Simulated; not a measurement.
# C₆H₉B: single points with varied inputs, part 2 of 2

Gaussian basis; the settings change from run to run. The steps go on from the part before.

### 6 r2SCANh/6-31++G**

Options: atoms shaken by 0.15 Å.

Input file in.yaml:

```yaml
crystal:
  periodic: [false, false, false]
  atoms:
    - {symbol: C, position_ang: [1.169217, -1.685567, 1.879033]}
    - {symbol: C, position_ang: [1.054094, -0.301820, 0.746966]}
    - {symbol: B, position_ang: [0.066346, -0.021403, -0.058226]}
    - {symbol: C, position_ang: [0.345122, 1.170524, -0.862801]}
    - {symbol: C, position_ang: [1.357949, 1.722927, -1.065574]}
    - {symbol: C, position_ang: [-1.147028, -0.780047, 0.295556]}
    - {symbol: C, position_ang: [-2.647490, -0.357114, -0.540290]}
    - {symbol: H, position_ang: [0.443620, -1.968803, 2.026662]}
    - {symbol: H, position_ang: [2.021833, -1.705108, 2.293085]}
    - {symbol: H, position_ang: [2.565602, -0.164018, 0.310042]}
    - {symbol: H, position_ang: [-0.689651, 1.451061, -1.856311]}
    - {symbol: H, position_ang: [1.303932, 2.620025, -1.738279]}
    - {symbol: H, position_ang: [2.182805, 1.876271, -0.426791]}
    - {symbol: H, position_ang: [-1.452157, -1.493328, 0.548778]}
    - {symbol: H, position_ang: [-2.435994, 0.463267, -1.223940]}
    - {symbol: H, position_ang: [-3.525154, -0.836888, -0.158912]}
basis:
  gaussian: {orbitals: "6-31++G**"}
hamiltonian: {xc: {name: r2SCANh}}
output: {forces: true}
```

Command:

```bash
> dft run in.yaml --threads 2 --pin off --events-out ev --progress --plain --max-ram 32768MiB --backend cpu
```

The log of the run:

```text
Functional definition: r2SCANh
  name "r2SCANh"
  cite "Bursch, Neugebauer, Ehlert & Grimme, J. Chem. Phys. 156, 134105 (2022) doi:10.1063/5.0086040"
  cite "Furness, Kaplan, Ning, Perdew & Sun, J. Phys. Chem. Lett. 11, 8208 (2020) doi:10.1021/acs.jpclett.0c02405"
  cite "Furness, Kaplan, Ning, Perdew & Sun, J. Phys. Chem. Lett. 11, 9248 (2020) doi:10.1021/acs.jpclett.0c03077"
  parent r2scan
  parameter a = 0.1
  parameter k0 = 0.174
  parameter k1 = 0.065
  parameter a1 = 4.9479
  exchange = (1 - a)*r2scan_x(k0 = k0, k1 = k1, a1 = a1) + a*exact_x
  correlation = r2scan_c
1688 factors; integrals over basis functions are off by at most 9.9e-4 eV
mean field evaluation 1: about -6995.2723 eV, gradient 9.5e1 eV
mean field evaluation 2: about -6838.4072 eV, gradient 2.1e2 eV
mean field evaluation 4: about -7015.1906 eV, gradient 4.5e1 eV
mean field evaluation 8: about -7021.1303 eV, gradient 1.0e0 eV
mean field evaluation 16: about -7021.2765 eV, gradient 4.0e-3 eV
mean field -7021.27653588 eV, -258.0271535014 hartree, gradient 2.5e-5 eV, S^2 0.000000; 0 other end points of the search recorded, 0 dependent functions left out
the calculation of the forces begins
reference -7021.27657195 eV, -258.0271548270 hartree; 25, 25 occupied and 162, 162 virtual orbitals, 1688 factors
Total energy: -7021.27657195 eV, -258.0271548270 hartree
Atom 0 at     1.169217    -1.685567     1.879033 Å, force    16.843726    16.519731   -12.820549 eV/Å
Atom 1 at     1.054094    -0.301820     0.746966 Å, force    14.263709    -9.473386     9.683422 eV/Å
Atom 2 at     0.066346    -0.021403    -0.058226 Å, force    -7.068325     1.188819    -3.244484 eV/Å
Atom 3 at     0.345122     1.170524    -0.862801 Å, force   -16.150382    -5.801264    -3.063045 eV/Å
Atom 4 at     1.357949     1.722927    -1.065574 Å, force    11.372197    11.079930    -3.688621 eV/Å
Atom 5 at    -1.147028    -0.780047     0.295556 Å, force    -0.975873    20.218776   -12.141683 eV/Å
Atom 6 at    -2.647490    -0.357114    -0.540290 Å, force     7.435039    -0.577157     3.248963 eV/Å
Atom 7 at     0.443620    -1.968803     2.026662 Å, force   -23.737466   -10.005238     5.533376 eV/Å
Atom 8 at     2.021833    -1.705108     2.293085 Å, force     6.220787    -0.856761     3.226509 eV/Å
Atom 9 at     2.565602    -0.164018     0.310042 Å, force    -4.291510     0.098474     1.562410 eV/Å
Atom 10 at    -0.689651     1.451061    -1.856311 Å, force     2.753840    -0.681253     2.849993 eV/Å
Atom 11 at     1.303932     2.620025    -1.738279 Å, force     0.569234    -0.958336     0.002687 eV/Å
Atom 12 at     2.182805     1.876271    -0.426791 Å, force     1.246913    -0.922719     0.775686 eV/Å
Atom 13 at    -1.452157    -1.493328     0.548778 Å, force    -6.814214   -19.679595     8.457337 eV/Å
Atom 14 at    -2.435994     0.463267    -1.223940 Å, force    -1.065131    -0.081117     0.032661 eV/Å
Atom 15 at    -3.525154    -0.836888    -0.158912 Å, force    -0.602544    -0.068903    -0.414663 eV/Å
Dipole moment:    -0.098593    -0.213304     0.197873 e Å
```

It took 13 s on 2 threads of AMD EPYC 7R13, shared host; peak memory 0.59 GiB.

Largest force 26.851 eV/Å, dipole 1.48 D.

### 7 LC-wPBE/cc-pVTZ-DK

Options: atoms shaken by 0.08 Å, a point charge of 2.00 e beside it.

Input file in.yaml:

```yaml
crystal:
  periodic: [false, false, false]
  atoms:
    - {symbol: C, position_ang: [1.208904, -1.356452, 1.758332]}
    - {symbol: C, position_ang: [1.246103, -0.665112, 0.785343]}
    - {symbol: B, position_ang: [0.073576, -0.156287, 0.061260]}
    - {symbol: C, position_ang: [0.111056, 1.006085, -1.038836]}
    - {symbol: C, position_ang: [1.360699, 1.947369, -1.318692]}
    - {symbol: C, position_ang: [-1.299174, -0.911327, 0.096736]}
    - {symbol: C, position_ang: [-2.553192, -0.345880, -0.450551]}
    - {symbol: H, position_ang: [0.433663, -1.860373, 1.917912]}
    - {symbol: H, position_ang: [2.032911, -1.845014, 2.208054]}
    - {symbol: H, position_ang: [2.233259, -0.130238, 0.432229]}
    - {symbol: H, position_ang: [-0.631548, 1.434403, -1.671740]}
    - {symbol: H, position_ang: [1.331917, 2.622624, -2.042376]}
    - {symbol: H, position_ang: [2.157235, 1.611538, -0.612327]}
    - {symbol: H, position_ang: [-1.416626, -1.634623, 0.924867]}
    - {symbol: H, position_ang: [-2.497989, 0.592030, -1.104935]}
    - {symbol: H, position_ang: [-3.491845, -0.866830, -0.398900]}
basis:
  gaussian: {orbitals: cc-pVTZ-DK, point_charges: [{charge: 2.00, position_ang: [5.193, 0.479, -0.208]}]}
hamiltonian: {xc: {name: LC-wPBE}}
```

Command:

```bash
> dft run in.yaml --threads 2 --pin off --events-out ev --progress --plain --max-ram 32768MiB --backend cuda --devices 0, --max-vram 18GiB
```

The log of the run:

```text
Functional definition: LC-wPBE
  name "LC-wPBE"
  cite "Vydrov & Scuseria, J. Chem. Phys. 125, 234109 (2006) doi:10.1063/1.2409292"
  cite "Heyd & Scuseria, J. Chem. Phys. 120, 7274 (2004) doi:10.1063/1.1668634"
  cite "Ernzerhof & Perdew, J. Chem. Phys. 109, 3313 (1998) doi:10.1063/1.476928"
  cite "Perdew, Burke & Ernzerhof, Phys. Rev. Lett. 77, 3865 (1996) doi:10.1103/PhysRevLett.77.3865"
  parent pbe
  parameter omega = 0.4/bohr
  exchange = pbe_x_sr(omega) + exact_x_lr(omega)
  correlation = pbe_c
1743 factors; their error is unknown
576 factors; integrals over basis functions are off by at most 2.2e-5 eV
mean field evaluation 1: about -7033.5482 eV, gradient 4.9e1 eV
mean field evaluation 2: about -7036.8659 eV, gradient 3.3e1 eV
mean field evaluation 4: about -7039.3414 eV, gradient 3.0e0 eV
mean field evaluation 8: about -7039.3716 eV, gradient 9.1e-2 eV
mean field evaluation 16: about -7039.3361 eV, gradient 3.9e-4 eV
mean field -7039.33609554 eV, -258.6908300777 hartree, gradient 5.4e-5 eV, S^2 0.000000; 0 other end points of the search recorded, 0 dependent functions left out
reference -7039.33609555 eV, -258.6908300780 hartree; 25, 25 occupied and 311, 311 virtual orbitals, 1743 factors
Total energy: -7039.33609555 eV, -258.6908300780 hartree
Relativity: scalar
```

Run time: 17 s. Hardware: 1 × H100 (card shared with other runs) with 2 threads of AMD EPYC 7R13, shared host; peak host memory 0.86 GiB.

### 8 rPW86-PBE/cc-pVTZ

Input file in.yaml:

```yaml
crystal:
  periodic: [false, false, false]
  atoms:
    - {symbol: C, position_ang: [1.178016, -1.427706, 1.762368]}
    - {symbol: C, position_ang: [1.244169, -0.540047, 0.766439]}
    - {symbol: B, position_ang: [0.014850, -0.053738, -0.052684]}
    - {symbol: C, position_ang: [0.175739, 1.095305, -1.088299]}
    - {symbol: C, position_ang: [1.293136, 1.809462, -1.248278]}
    - {symbol: C, position_ang: [-1.375637, -0.715551, 0.164533]}
    - {symbol: C, position_ang: [-2.508585, -0.279417, -0.392599]}
    - {symbol: H, position_ang: [0.239247, -1.882217, 2.063890]}
    - {symbol: H, position_ang: [2.054166, -1.736047, 2.325989]}
    - {symbol: H, position_ang: [2.233741, -0.141630, 0.546003]}
    - {symbol: H, position_ang: [-0.661537, 1.367215, -1.729868]}
    - {symbol: H, position_ang: [1.368738, 2.617455, -1.970642]}
    - {symbol: H, position_ang: [2.183476, 1.621352, -0.656114]}
    - {symbol: H, position_ang: [-1.466613, -1.583247, 0.816749]}
    - {symbol: H, position_ang: [-2.527587, 0.580419, -1.055241]}
    - {symbol: H, position_ang: [-3.468117, -0.754410, -0.208046]}
basis:
  gaussian: {orbitals: cc-pVTZ}
hamiltonian: {xc: {name: rPW86-PBE}}
output: {forces: true}
```

Same command.

The log of the run:

```text
Functional definition: rPW86-PBE
  name "rPW86-PBE"
  cite "Murray, Lee & Langreth, J. Chem. Theory Comput. 5, 2754 (2009) doi:10.1021/ct900365q"
  cite "Perdew, Burke & Ernzerhof, Phys. Rev. Lett. 77, 3865 (1996) doi:10.1103/PhysRevLett.77.3865"
  parent pbe
  exchange = rpw86_x
  correlation = pbe_c
1736 factors; their error is unknown
mean field evaluation 1: about -7041.7217 eV, gradient 9.2e1 eV
mean field evaluation 2: about -7017.3993 eV, gradient 1.3e2 eV
mean field evaluation 4: about -7061.2601 eV, gradient 2.4e1 eV
mean field evaluation 8: about -7062.7061 eV, gradient 2.5e-1 eV
mean field evaluation 16: about -7062.6701 eV, gradient 5.9e-3 eV
mean field -7062.67008915 eV, -259.5483385264 hartree, gradient 1.1e-5 eV, S^2 0.000000; 0 other end points of the search recorded, 0 dependent functions left out
the calculation of the forces begins
reference -7062.67021705 eV, -259.5483432268 hartree; 25, 25 occupied and 311, 311 virtual orbitals, 1736 factors
Total energy: -7062.67021705 eV, -259.5483432268 hartree
Atom 0 at     1.178016    -1.427706     1.762368 Å, force     0.051671    -0.301259     0.352602 eV/Å
Atom 1 at     1.244169    -0.540047     0.766439 Å, force    -0.011512     0.250913    -0.296172 eV/Å
Atom 2 at     0.014850    -0.053738    -0.052684 Å, force     0.003773    -0.011336    -0.011973 eV/Å
Atom 3 at     0.175739     1.095305    -1.088299 Å, force    -0.307935    -0.227120     0.065801 eV/Å
Atom 4 at     1.293136     1.809462    -1.248278 Å, force     0.351633     0.285409    -0.110453 eV/Å
Atom 5 at    -1.375637    -0.715551     0.164533 Å, force     0.345230    -0.106109     0.142762 eV/Å
Atom 6 at    -2.508585    -0.279417    -0.392599 Å, force    -0.428589     0.094408    -0.158491 eV/Å
Atom 7 at     0.239247    -1.882217     2.063890 Å, force    -0.069903    -0.058305     0.048113 eV/Å
Atom 8 at     2.054166    -1.736047     2.325989 Å, force     0.063038    -0.049187     0.072094 eV/Å
Atom 9 at     2.233741    -0.141630     0.546003 Å, force     0.100466     0.047289    -0.025679 eV/Å
Atom 10 at    -0.661537     1.367215    -1.729868 Å, force    -0.091708     0.026057    -0.062465 eV/Å
Atom 11 at     1.368738     2.617455    -1.970642 Å, force     0.039063     0.081803    -0.058148 eV/Å
Atom 12 at     2.183476     1.621352    -0.656114 Å, force     0.096274     0.004696     0.037966 eV/Å
Atom 13 at    -1.466613    -1.583247     0.816749 Å, force    -0.003844    -0.088844     0.071618 eV/Å
Atom 14 at    -2.527587     0.580419    -1.055241 Å, force    -0.032304     0.073556    -0.064817 eV/Å
Atom 15 at    -3.468117    -0.754410    -0.208046 Å, force    -0.105353    -0.021972    -0.002758 eV/Å
Dipole moment:    -0.003952     0.012853     0.013795 e Å
```

It took 18 s on 1 × H100 (card shared with other runs) with 2 threads of AMD EPYC 7R13, shared host; peak host memory 0.9 GiB.

Largest force 0.467 eV/Å, dipole 0.09 D.

### 9 CCSD/def2-TZVPD

Set apart from the defaults: density fitting with cc-pVTZ-jkfit, relativity set to scalar, correlated electrons set to all.

in.yaml, as its differences from that of step 8:

```diff
@@ -20,4 +20,4 @@
 basis:
-  gaussian: {orbitals: cc-pVTZ}
-hamiltonian: {xc: {name: rPW86-PBE}}
-output: {forces: true}
+  gaussian: {orbitals: def2-TZVPD, fitting: {mean_field: cc-pVTZ-jkfit}}
+hamiltonian: {xc: {name: HF}, pseudopotentials: {relativity: scalar}}
+correlation: {method: ccsd, electrons: all}
```

The command is unchanged.

The log of the run:

```text
Functional definition: HF
  name "HF"
  cite "Fock, Z. Phys. 61, 126 (1930) doi:10.1007/BF01340294"
  parent pbe
  exchange = exact_x
  correlation = 0
823 factors; integrals over basis functions are off by at most 3.4e-1 eV
mean field evaluation 1: about -6995.3239 eV, gradient 4.2e1 eV
mean field evaluation 2: about -6999.8014 eV, gradient 1.6e1 eV
mean field evaluation 4: about -7000.5120 eV, gradient 1.5e0 eV
mean field evaluation 8: about -7000.5181 eV, gradient 2.1e-4 eV
mean field -7000.51813482 eV, -257.2642963330 hartree, gradient 1.2e-6 eV, S^2 0.000000; 0 other end points of the search recorded, 0 dependent functions left out; unrestricted orbitals would lower it
mean field evaluation 16: about -7000.5116 eV, gradient 1.5e-1 eV
reference -7000.51813482 eV, -257.2642963330 hartree; 25, 25 occupied and 315, 315 virtual orbitals, 823 factors
second order -31.71372140 eV of doubles, -0.00000000 eV of singles
cycle   1  -32.64650076 eV  change   -9.3e-1 eV  update   1.2e-1
cycle   2  -33.45073510 eV  change   -8.0e-1 eV  update   3.7e-2
cycle   3  -33.60789772 eV  change   -1.6e-1 eV  update   1.7e-2
cycle   4  -33.60017941 eV  change    7.7e-3 eV  update   5.1e-3
cycle   5  -33.59961326 eV  change    5.7e-4 eV  update   1.9e-3
cycle   6  -33.60060963 eV  change   -1.0e-3 eV  update   5.0e-4
cycle   7  -33.60058579 eV  change    2.4e-5 eV  update   1.7e-4
cycle   8  -33.60059564 eV  change   -9.9e-6 eV  update   6.5e-5
cycle   9  -33.60061667 eV  change   -2.1e-5 eV  update   2.8e-5
Total energy: -7034.11875148 eV, -258.4990962201 hartree
Relativity: scalar
```

Run time: 22 s. Hardware: 1 × H100 (card shared with other runs) with 2 threads of AMD EPYC 7R13, shared host; peak host memory 0.8 GiB.

T1 0.010.

### 10 The runs in one table

| level | charge | multiplicity | geometry | functions | energy (eV) | time |
| --- | --- | --- | --- | --- | --- | --- |
| wB97X-V/6-31G* | 0 | 3 | relaxed | 123 | -7037.346 | 67 s |
| B3LYP/def2-SVP | -1 | 2 | shaken | 143 | -7018.736 | 7.5 s |
| B2GP-PLYP/pcseg-2 | 0 | 1 | relaxed | 336 | -7037.566 | 23 s |
| r2SCAN0/def2-TZVPP | 0 | 1 | scaled | 343 | -7042.226 | 28 s |
| r2SCANh/6-31++G** | 0 | 1 | shaken | 187 | -7021.277 | 13 s |
| LC-wPBE/cc-pVTZ-DK | 0 | 1 | shaken, point charge | 336 | -7039.336 | 17 s |
| rPW86-PBE/cc-pVTZ | 0 | 1 | relaxed | 336 | -7062.670 | 18 s |
| CCSD/def2-TZVPD | 0 | 1 | relaxed | 340 | -7034.119 | 22 s |

### 11 What came out

This closing draws on all 2 parts.

```
                                         quantity                  value
                                             runs                      8
                                         quickest  B3LYP/def2-SVP, 7.5 s
                                          slowest   wB97X-V/6-31G*, 67 s
spread of total energies, same state and geometry                28.6 eV
                  dipole, same state and geometry         0.09 to 0.10 D
```

**Reading.** Run time spans a factor of 9, from B3LYP/def2-SVP to wB97X-V/6-31G*. The jobs differ in tasks and options as well as level. At the PBE0-D4/def2-TZVP geometry and in the same state, runs without warnings or point charges leave forces up to 0.47 eV/Å (rPW86-PBE/cc-pVTZ), against 26.9 eV/Å where the atoms were moved.
